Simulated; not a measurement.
# ZnSi (triplet): PBE, r2SCAN, PBE0, B3LYP, wB97M-V, B2PLYP over vertical spin and charge gaps, def2-SVP, part 2 of 3

Gaussian basis; def2-SVP, all electrons in the functionals, frozen cores in the correlation of double hybrids and RPA. Earlier steps stand in the parts before.

### 14 PBE0, charge 0, quintet

Contents of in.yaml:

```yaml
crystal:
  periodic: [false, false, false]
  atoms:
    - {symbol: Zn, position_ang: [0.000000, 0.000000, 0.000000]}
    - {symbol: Si, position_ang: [0.000000, 0.000000, 2.393200]}
basis:
  gaussian: {orbitals: def2-SVP}
magnetization: {spin_polarized: true, initial_magnetization: 4}
hamiltonian: {xc: {name: PBE0}}
output: {forces: true, orbitals: {seedname: orbitals}}
```

Started as:

```console
> dft run in.yaml --threads 1 --pin off --events-out ev --progress --plain --max-ram 2393MiB
```

The log of the run, shortened:

```text
Functional definition: PBE0
  name "PBE0"
  cite "Adamo & Barone, J. Chem. Phys. 110, 6158 (1999) doi:10.1063/1.478522"
  cite "Perdew, Burke & Ernzerhof, Phys. Rev. Lett. 77, 3865 (1996) doi:10.1103/PhysRevLett.77.3865"
  parent pbe
[...]
462 factors; integrals over basis functions are off by at most 9.2e-4 eV
[...]
mean field -56273.27218480 eV, -2068.0046093975 hartree, gradient 2.2e-5 eV, S^2 6.001140; 0 other end points of the search recorded, 0 dependent functions left out
[...]
reference -56273.27221313 eV, -2068.0046104387 hartree; 24, 20 occupied and 25, 29 virtual orbitals, 462 factors
Total energy: -56273.27221313 eV, -2068.0046104387 hartree
Atom 0 at     0.000000     0.000000     0.000000 Å, force    -0.000000    -0.000000     0.276812 eV/Å
Atom 1 at     0.000000     0.000000     2.393200 Å, force     0.000000     0.000000    -0.276812 eV/Å
Dipole moment:     0.000000    -0.000000    -0.481110 e Å
```

Run time: 1.1 s. Hardware: 1 thread of Intel Xeon 6975P-C, shared host.

From the report: ⟨S²⟩ of the determinant 6.001 (pure quintet: 6.00).

From charge 0, triplet: +40.0 kcal/mol.

### 15 PBE0, charge 1, doublet

Contents of in.yaml:

```yaml
crystal:
  periodic: [false, false, false]
  atoms:
    - {symbol: Zn, position_ang: [0.000000, 0.000000, 0.000000]}
    - {symbol: Si, position_ang: [0.000000, 0.000000, 2.393200]}
basis:
  gaussian: {orbitals: def2-SVP}
total_charge: 1
magnetization: {spin_polarized: true, initial_magnetization: 1}
hamiltonian: {xc: {name: PBE0}}
output: {orbitals: {seedname: orbitals}}
```

The command is unchanged.

The log of the run, shortened:

```text
Functional definition: PBE0
  name "PBE0"
  cite "Adamo & Barone, J. Chem. Phys. 110, 6158 (1999) doi:10.1063/1.478522"
  cite "Perdew, Burke & Ernzerhof, Phys. Rev. Lett. 77, 3865 (1996) doi:10.1103/PhysRevLett.77.3865"
  parent pbe
[...]
462 factors; integrals over basis functions are off by at most 9.2e-4 eV
[...]
mean field -56267.79281541 eV, -2067.8032462867 hartree, gradient 2.4e-5 eV, S^2 0.757200; 4 other end points of the search recorded, 0 dependent functions left out
reference -56267.79284112 eV, -2067.8032472314 hartree; 22, 21 occupied and 27, 28 virtual orbitals, 462 factors
Total energy: -56267.79284112 eV, -2067.8032472314 hartree
```

Wall time 1.3 s (1 thread of Intel Xeon 6975P-C, shared host).

From the report: ⟨S²⟩ of the determinant 0.757 (pure doublet: 0.75).

From charge 0, triplet: +166.3 kcal/mol.

### 16 PBE0, charge 1, quartet

in.yaml, as its differences from that of step 15:

```diff
@@ -8,3 +8,3 @@
 total_charge: 1
-magnetization: {spin_polarized: true, initial_magnetization: 1}
+magnetization: {spin_polarized: true, initial_magnetization: 3}
 hamiltonian: {xc: {name: PBE0}}
```

The command is unchanged.

The log of the run, shortened:

```text
Functional definition: PBE0
  name "PBE0"
  cite "Adamo & Barone, J. Chem. Phys. 110, 6158 (1999) doi:10.1063/1.478522"
  cite "Perdew, Burke & Ernzerhof, Phys. Rev. Lett. 77, 3865 (1996) doi:10.1103/PhysRevLett.77.3865"
  parent pbe
[...]
462 factors; integrals over basis functions are off by at most 9.2e-4 eV
[...]
mean field -56266.22190278 eV, -2067.7455163122 hartree, gradient 2.4e-5 eV, S^2 3.758053; 1 other end points of the search recorded, 0 dependent functions left out
reference -56266.22192819 eV, -2067.7455172461 hartree; 23, 20 occupied and 26, 29 virtual orbitals, 462 factors
Total energy: -56266.22192819 eV, -2067.7455172461 hartree
```

Wall time 1.1 s (1 thread of Intel Xeon 6975P-C, shared host).

From the report: ⟨S²⟩ of the determinant 3.758 (pure quartet: 3.75).

From charge 0, triplet: +202.6 kcal/mol.

### 17 B3LYP, charge 0, triplet

Contents of in.yaml:

```yaml
crystal:
  periodic: [false, false, false]
  atoms:
    - {symbol: Zn, position_ang: [0.000000, 0.000000, 0.000000]}
    - {symbol: Si, position_ang: [0.000000, 0.000000, 2.393200]}
basis:
  gaussian: {orbitals: def2-SVP}
magnetization: {spin_polarized: true, initial_magnetization: 2}
hamiltonian: {xc: {name: B3LYP}}
```

The command is unchanged.

The log of the run, shortened:

```text
Functional definition: B3LYP
  name "B3LYP"
  cite "Stephens, Devlin, Chabalowski & Frisch, J. Phys. Chem. 98, 11623 (1994) doi:10.1021/j100096a001"
  cite "Becke, Phys. Rev. A 38, 3098 (1988) doi:10.1103/PhysRevA.38.3098"
  cite "Lee, Yang & Parr, Phys. Rev. B 37, 785 (1988) doi:10.1103/PhysRevB.37.785"
  cite "Vosko, Wilk & Nusair, Can. J. Phys. 58, 1200 (1980) doi:10.1139/p80-159"
[...]
462 factors; integrals over basis functions are off by at most 9.2e-4 eV
[...]
mean field -56286.91204362 eV, -2068.5058649636 hartree, gradient 2.6e-5 eV, S^2 2.011629; 3 other end points of the search recorded, 0 dependent functions left out
reference -56286.91223557 eV, -2068.5058720178 hartree; 23, 21 occupied and 26, 28 virtual orbitals, 462 factors
Total energy: -56286.91223557 eV, -2068.5058720178 hartree
```

Run time: 1.3 s. Hardware: 1 thread of Intel Xeon 6975P-C, shared host.

From the report: ⟨S²⟩ of the determinant 2.012 (pure triplet: 2.00).

### 18 B3LYP, charge 0, singlet

in.yaml, as its differences from that of step 17:

```diff
@@ -7,3 +7,3 @@
   gaussian: {orbitals: def2-SVP}
-magnetization: {spin_polarized: true, initial_magnetization: 2}
+magnetization: {spin_polarized: true, initial_magnetization: 0}
 hamiltonian: {xc: {name: B3LYP}}
```

Launched as before.

The log of the run, shortened:

```text
Functional definition: B3LYP
  name "B3LYP"
  cite "Stephens, Devlin, Chabalowski & Frisch, J. Phys. Chem. 98, 11623 (1994) doi:10.1021/j100096a001"
  cite "Becke, Phys. Rev. A 38, 3098 (1988) doi:10.1103/PhysRevA.38.3098"
  cite "Lee, Yang & Parr, Phys. Rev. B 37, 785 (1988) doi:10.1103/PhysRevB.37.785"
  cite "Vosko, Wilk & Nusair, Can. J. Phys. 58, 1200 (1980) doi:10.1139/p80-159"
[...]
462 factors; integrals over basis functions are off by at most 9.2e-4 eV
[...]
mean field -56286.68968605 eV, -2068.4976934738 hartree, gradient 2.3e-6 eV, S^2 1.006426; 10 other end points of the search recorded, 0 dependent functions left out
reference -56286.68987734 eV, -2068.4977005037 hartree; 22, 22 occupied and 27, 27 virtual orbitals, 462 factors
Total energy: -56286.68987734 eV, -2068.4977005037 hartree
```

Wall time 7 s (1 thread of Intel Xeon 6975P-C, shared host).

From the report: ⟨S²⟩ of the determinant 1.006 (pure singlet: 0.00). The determinant is far from a pure spin state, so its energy mixes those of several spin states (harmless only where they are near-degenerate, as at dissociation).

From charge 0, triplet: +5.1 kcal/mol.

### 19 B3LYP, charge 0, quintet

in.yaml, as its differences from that of step 18:

```diff
@@ -7,3 +7,3 @@
   gaussian: {orbitals: def2-SVP}
-magnetization: {spin_polarized: true, initial_magnetization: 0}
+magnetization: {spin_polarized: true, initial_magnetization: 4}
 hamiltonian: {xc: {name: B3LYP}}
```

Launched as before.

The log of the run, shortened:

```text
Functional definition: B3LYP
  name "B3LYP"
  cite "Stephens, Devlin, Chabalowski & Frisch, J. Phys. Chem. 98, 11623 (1994) doi:10.1021/j100096a001"
  cite "Becke, Phys. Rev. A 38, 3098 (1988) doi:10.1103/PhysRevA.38.3098"
  cite "Lee, Yang & Parr, Phys. Rev. B 37, 785 (1988) doi:10.1103/PhysRevB.37.785"
  cite "Vosko, Wilk & Nusair, Can. J. Phys. 58, 1200 (1980) doi:10.1139/p80-159"
[...]
462 factors; integrals over basis functions are off by at most 9.2e-4 eV
[...]
mean field -56284.83505727 eV, -2068.4295371233 hartree, gradient 2.3e-5 eV, S^2 6.000930; 0 other end points of the search recorded, 0 dependent functions left out
reference -56284.83524777 eV, -2068.4295441240 hartree; 24, 20 occupied and 25, 29 virtual orbitals, 462 factors
Total energy: -56284.83524777 eV, -2068.4295441240 hartree
```

It took 1 s on 1 thread of Intel Xeon 6975P-C, shared host.

From the report: ⟨S²⟩ of the determinant 6.001 (pure quintet: 6.00).

From charge 0, triplet: +47.9 kcal/mol.

### 20 B3LYP, charge 1, doublet

in.yaml, as its differences from that of step 19:

```diff
@@ -7,3 +7,4 @@
   gaussian: {orbitals: def2-SVP}
-magnetization: {spin_polarized: true, initial_magnetization: 4}
+total_charge: 1
+magnetization: {spin_polarized: true, initial_magnetization: 1}
 hamiltonian: {xc: {name: B3LYP}}
```

Same command.

The log of the run, shortened:

```text
Functional definition: B3LYP
  name "B3LYP"
  cite "Stephens, Devlin, Chabalowski & Frisch, J. Phys. Chem. 98, 11623 (1994) doi:10.1021/j100096a001"
  cite "Becke, Phys. Rev. A 38, 3098 (1988) doi:10.1103/PhysRevA.38.3098"
  cite "Lee, Yang & Parr, Phys. Rev. B 37, 785 (1988) doi:10.1103/PhysRevB.37.785"
  cite "Vosko, Wilk & Nusair, Can. J. Phys. 58, 1200 (1980) doi:10.1139/p80-159"
[...]
462 factors; integrals over basis functions are off by at most 9.2e-4 eV
[...]
mean field -56279.77901812 eV, -2068.2437311116 hartree, gradient 1.4e-5 eV, S^2 0.754836; 2 other end points of the search recorded, 0 dependent functions left out
reference -56279.77921410 eV, -2068.2437383138 hartree; 22, 21 occupied and 27, 28 virtual orbitals, 462 factors
Total energy: -56279.77921410 eV, -2068.2437383138 hartree
```

Run time: 1.4 s. Hardware: 1 thread of Intel Xeon 6975P-C, shared host.

From the report: ⟨S²⟩ of the determinant 0.755 (pure doublet: 0.75).

From charge 0, triplet: +164.5 kcal/mol.

### 21 B3LYP, charge 1, quartet

in.yaml, as its differences from that of step 20:

```diff
@@ -8,3 +8,3 @@
 total_charge: 1
-magnetization: {spin_polarized: true, initial_magnetization: 1}
+magnetization: {spin_polarized: true, initial_magnetization: 3}
 hamiltonian: {xc: {name: B3LYP}}
```

The command is unchanged.

The log of the run, shortened:

```text
Functional definition: B3LYP
  name "B3LYP"
  cite "Stephens, Devlin, Chabalowski & Frisch, J. Phys. Chem. 98, 11623 (1994) doi:10.1021/j100096a001"
  cite "Becke, Phys. Rev. A 38, 3098 (1988) doi:10.1103/PhysRevA.38.3098"
  cite "Lee, Yang & Parr, Phys. Rev. B 37, 785 (1988) doi:10.1103/PhysRevB.37.785"
  cite "Vosko, Wilk & Nusair, Can. J. Phys. 58, 1200 (1980) doi:10.1139/p80-159"
[...]
462 factors; integrals over basis functions are off by at most 9.2e-4 eV
[...]
mean field -56277.87961562 eV, -2068.1739293572 hartree, gradient 9.9e-6 eV, S^2 3.754773; 4 other end points of the search recorded, 0 dependent functions left out
reference -56277.87980144 eV, -2068.1739361860 hartree; 23, 20 occupied and 26, 29 virtual orbitals, 462 factors
Total energy: -56277.87980144 eV, -2068.1739361860 hartree
```

It took 2.1 s on 1 thread of Intel Xeon 6975P-C, shared host.

From the report: ⟨S²⟩ of the determinant 3.755 (pure quartet: 3.75).

From charge 0, triplet: +208.3 kcal/mol.

### 22 wB97M-V, charge 0, triplet

Contents of in.yaml:

```yaml
crystal:
  periodic: [false, false, false]
  atoms:
    - {symbol: Zn, position_ang: [0.000000, 0.000000, 0.000000]}
    - {symbol: Si, position_ang: [0.000000, 0.000000, 2.393200]}
basis:
  gaussian: {orbitals: def2-SVP}
magnetization: {spin_polarized: true, initial_magnetization: 2}
hamiltonian: {xc: {name: wB97M-V}}
output: {orbitals: {seedname: orbitals}}
```

The command is unchanged.

The log of the run, shortened:

```text
Functional definition: wB97M-V
  name "wB97M-V"
  cite "Mardirossian & Head-Gordon, J. Chem. Phys. 144, 214110 (2016) doi:10.1063/1.4952647"
  cite "Becke, J. Chem. Phys. 107, 8554 (1997) doi:10.1063/1.475007"
  cite "Vydrov & Van Voorhis, J. Chem. Phys. 133, 244103 (2010) doi:10.1063/1.3521275"
  # Of w^i u^j: cxij and so on, Table III.
[...]
  gx(w, u) = 1 - cx + cx01*u + cx10*w
[...]
462 factors; integrals over basis functions are off by at most 9.2e-4 eV
116 factors; integrals over basis functions are off by at most 9.3e-5 eV
[...]
mean field -56281.73310737 eV, -2068.3155425671 hartree, gradient 2.2e-5 eV, S^2 2.031704; 3 other end points of the search recorded, 0 dependent functions left out
reference -56281.73314440 eV, -2068.3155439278 hartree; 23, 21 occupied and 26, 28 virtual orbitals, 462 factors
Total energy: -56281.73314440 eV, -2068.3155439278 hartree
```

Run time: 5.5 s. Hardware: 1 thread of Intel Xeon 6975P-C, shared host.

From the report: ⟨S²⟩ of the determinant 2.032 (pure triplet: 2.00).

### 23 wB97M-V, charge 0, singlet

in.yaml, as its differences from that of step 22:

```diff
@@ -7,3 +7,3 @@
   gaussian: {orbitals: def2-SVP}
-magnetization: {spin_polarized: true, initial_magnetization: 2}
+magnetization: {spin_polarized: true, initial_magnetization: 0}
 hamiltonian: {xc: {name: wB97M-V}}
```

Launched as before.

The log of the run, shortened:

```text
Functional definition: wB97M-V
  name "wB97M-V"
  cite "Mardirossian & Head-Gordon, J. Chem. Phys. 144, 214110 (2016) doi:10.1063/1.4952647"
  cite "Becke, J. Chem. Phys. 107, 8554 (1997) doi:10.1063/1.475007"
  cite "Vydrov & Van Voorhis, J. Chem. Phys. 133, 244103 (2010) doi:10.1063/1.3521275"
  # Of w^i u^j: cxij and so on, Table III.
[...]
  gx(w, u) = 1 - cx + cx01*u + cx10*w
[...]
462 factors; integrals over basis functions are off by at most 9.2e-4 eV
116 factors; integrals over basis functions are off by at most 9.3e-5 eV
[...]
mean field -56281.36613174 eV, -2068.3020564612 hartree, gradient 1.9e-5 eV, S^2 1.001855; 6 other end points of the search recorded, 0 dependent functions left out
reference -56281.36616907 eV, -2068.3020578332 hartree; 22, 22 occupied and 27, 27 virtual orbitals, 462 factors
Total energy: -56281.36616907 eV, -2068.3020578332 hartree
```

Wall time 13 s (1 thread of Intel Xeon 6975P-C, shared host); peak memory 0.25 GiB.

From the report: ⟨S²⟩ of the determinant 1.002 (pure singlet: 0.00). The determinant is far from a pure spin state, so its energy mixes those of several spin states (harmless only where they are near-degenerate, as at dissociation).

From charge 0, triplet: +8.5 kcal/mol.

### 24 wB97M-V, charge 0, quintet

Contents of in.yaml:

```yaml
crystal:
  periodic: [false, false, false]
  atoms:
    - {symbol: Zn, position_ang: [0.000000, 0.000000, 0.000000]}
    - {symbol: Si, position_ang: [0.000000, 0.000000, 2.393200]}
basis:
  gaussian: {orbitals: def2-SVP}
magnetization: {spin_polarized: true, initial_magnetization: 4}
hamiltonian: {xc: {name: wB97M-V}}
output: {forces: true, orbitals: {seedname: orbitals}}
```

Same command.

The log of the run:

```text
Functional definition: wB97M-V
  name "wB97M-V"
  cite "Mardirossian & Head-Gordon, J. Chem. Phys. 144, 214110 (2016) doi:10.1063/1.4952647"
  cite "Becke, J. Chem. Phys. 107, 8554 (1997) doi:10.1063/1.475007"
  cite "Vydrov & Van Voorhis, J. Chem. Phys. 133, 244103 (2010) doi:10.1063/1.3521275"
  # Of w^i u^j: cxij and so on, Table III.
  parameter omega = 0.3/bohr
  parameter cx = 0.15
  parameter cx01 = 1.007
  parameter cx10 = 0.259
  parameter css00 = 0.443
  parameter css04 = -1.437
  parameter css10 = -4.535
  parameter css20 = -3.390
  parameter css43 = 4.278
  parameter cos00 = 1.000
  parameter cos10 = 1.358
  parameter cos20 = 2.924
  parameter cos21 = -8.812
  parameter cos60 = -1.390
  parameter cos61 = 9.142
  parameter b = 6.0
  parameter c = 0.01
  gx(w, u) = 1 - cx + cx01*u + cx10*w
  gss(w, u) = css00 + css04*u^4 + css10*w + css20*w^2 + css43*w^4*u^3
  gos(w, u) = cos00 + cos10*w + (cos20 + cos21*u)*w^2 + (cos60 + cos61*u)*w^6
  exchange = spin_sum(e_x_unif_sr(omega)*gx(b97_w, b97_u_x)) + cx*exact_x_sr(omega) + exact_x_lr(omega)
  correlation = spin_sum(e_c_pw_mod_same_spin*gss(b97_w, b97_u_same))
      + integral(e_c_pw_mod_opposite_spin*gos(b97_w_opposite, b97_u_opposite)) + vv10(b, c)
462 factors; integrals over basis functions are off by at most 9.2e-4 eV
116 factors; integrals over basis functions are off by at most 9.3e-5 eV
mean field evaluation 1: about -56278.8197 eV, gradient 1.3e1 eV
mean field evaluation 2: about -56279.2846 eV, gradient 1.3e1 eV
mean field evaluation 4: about -56279.7607 eV, gradient 4.6e-1 eV
mean field evaluation 8: about -56279.7872 eV, gradient 1.5e-2 eV
mean field evaluation 16: about -56279.7872 eV, gradient 8.5e-5 eV
mean field -56279.78717449 eV, -2068.2440308525 hartree, gradient 8.5e-5 eV, S^2 6.000743; 0 other end points of the search recorded, 0 dependent functions left out
the calculation of the forces begins
reference -56279.78720829 eV, -2068.2440320947 hartree; 24, 20 occupied and 25, 29 virtual orbitals, 462 factors
Total energy: -56279.78720829 eV, -2068.2440320947 hartree
Atom 0 at     0.000000     0.000000     0.000000 Å, force     0.000000    -0.000000     0.422299 eV/Å
Atom 1 at     0.000000     0.000000     2.393200 Å, force    -0.000000     0.000000    -0.422299 eV/Å
Dipole moment:     0.000000    -0.000000    -0.480007 e Å
```

It took 4.3 s on 1 thread of Intel Xeon 6975P-C, shared host.

From the report: ⟨S²⟩ of the determinant 6.001 (pure quintet: 6.00).

From charge 0, triplet: +44.9 kcal/mol.

(Part 2 of 3 ends here.)
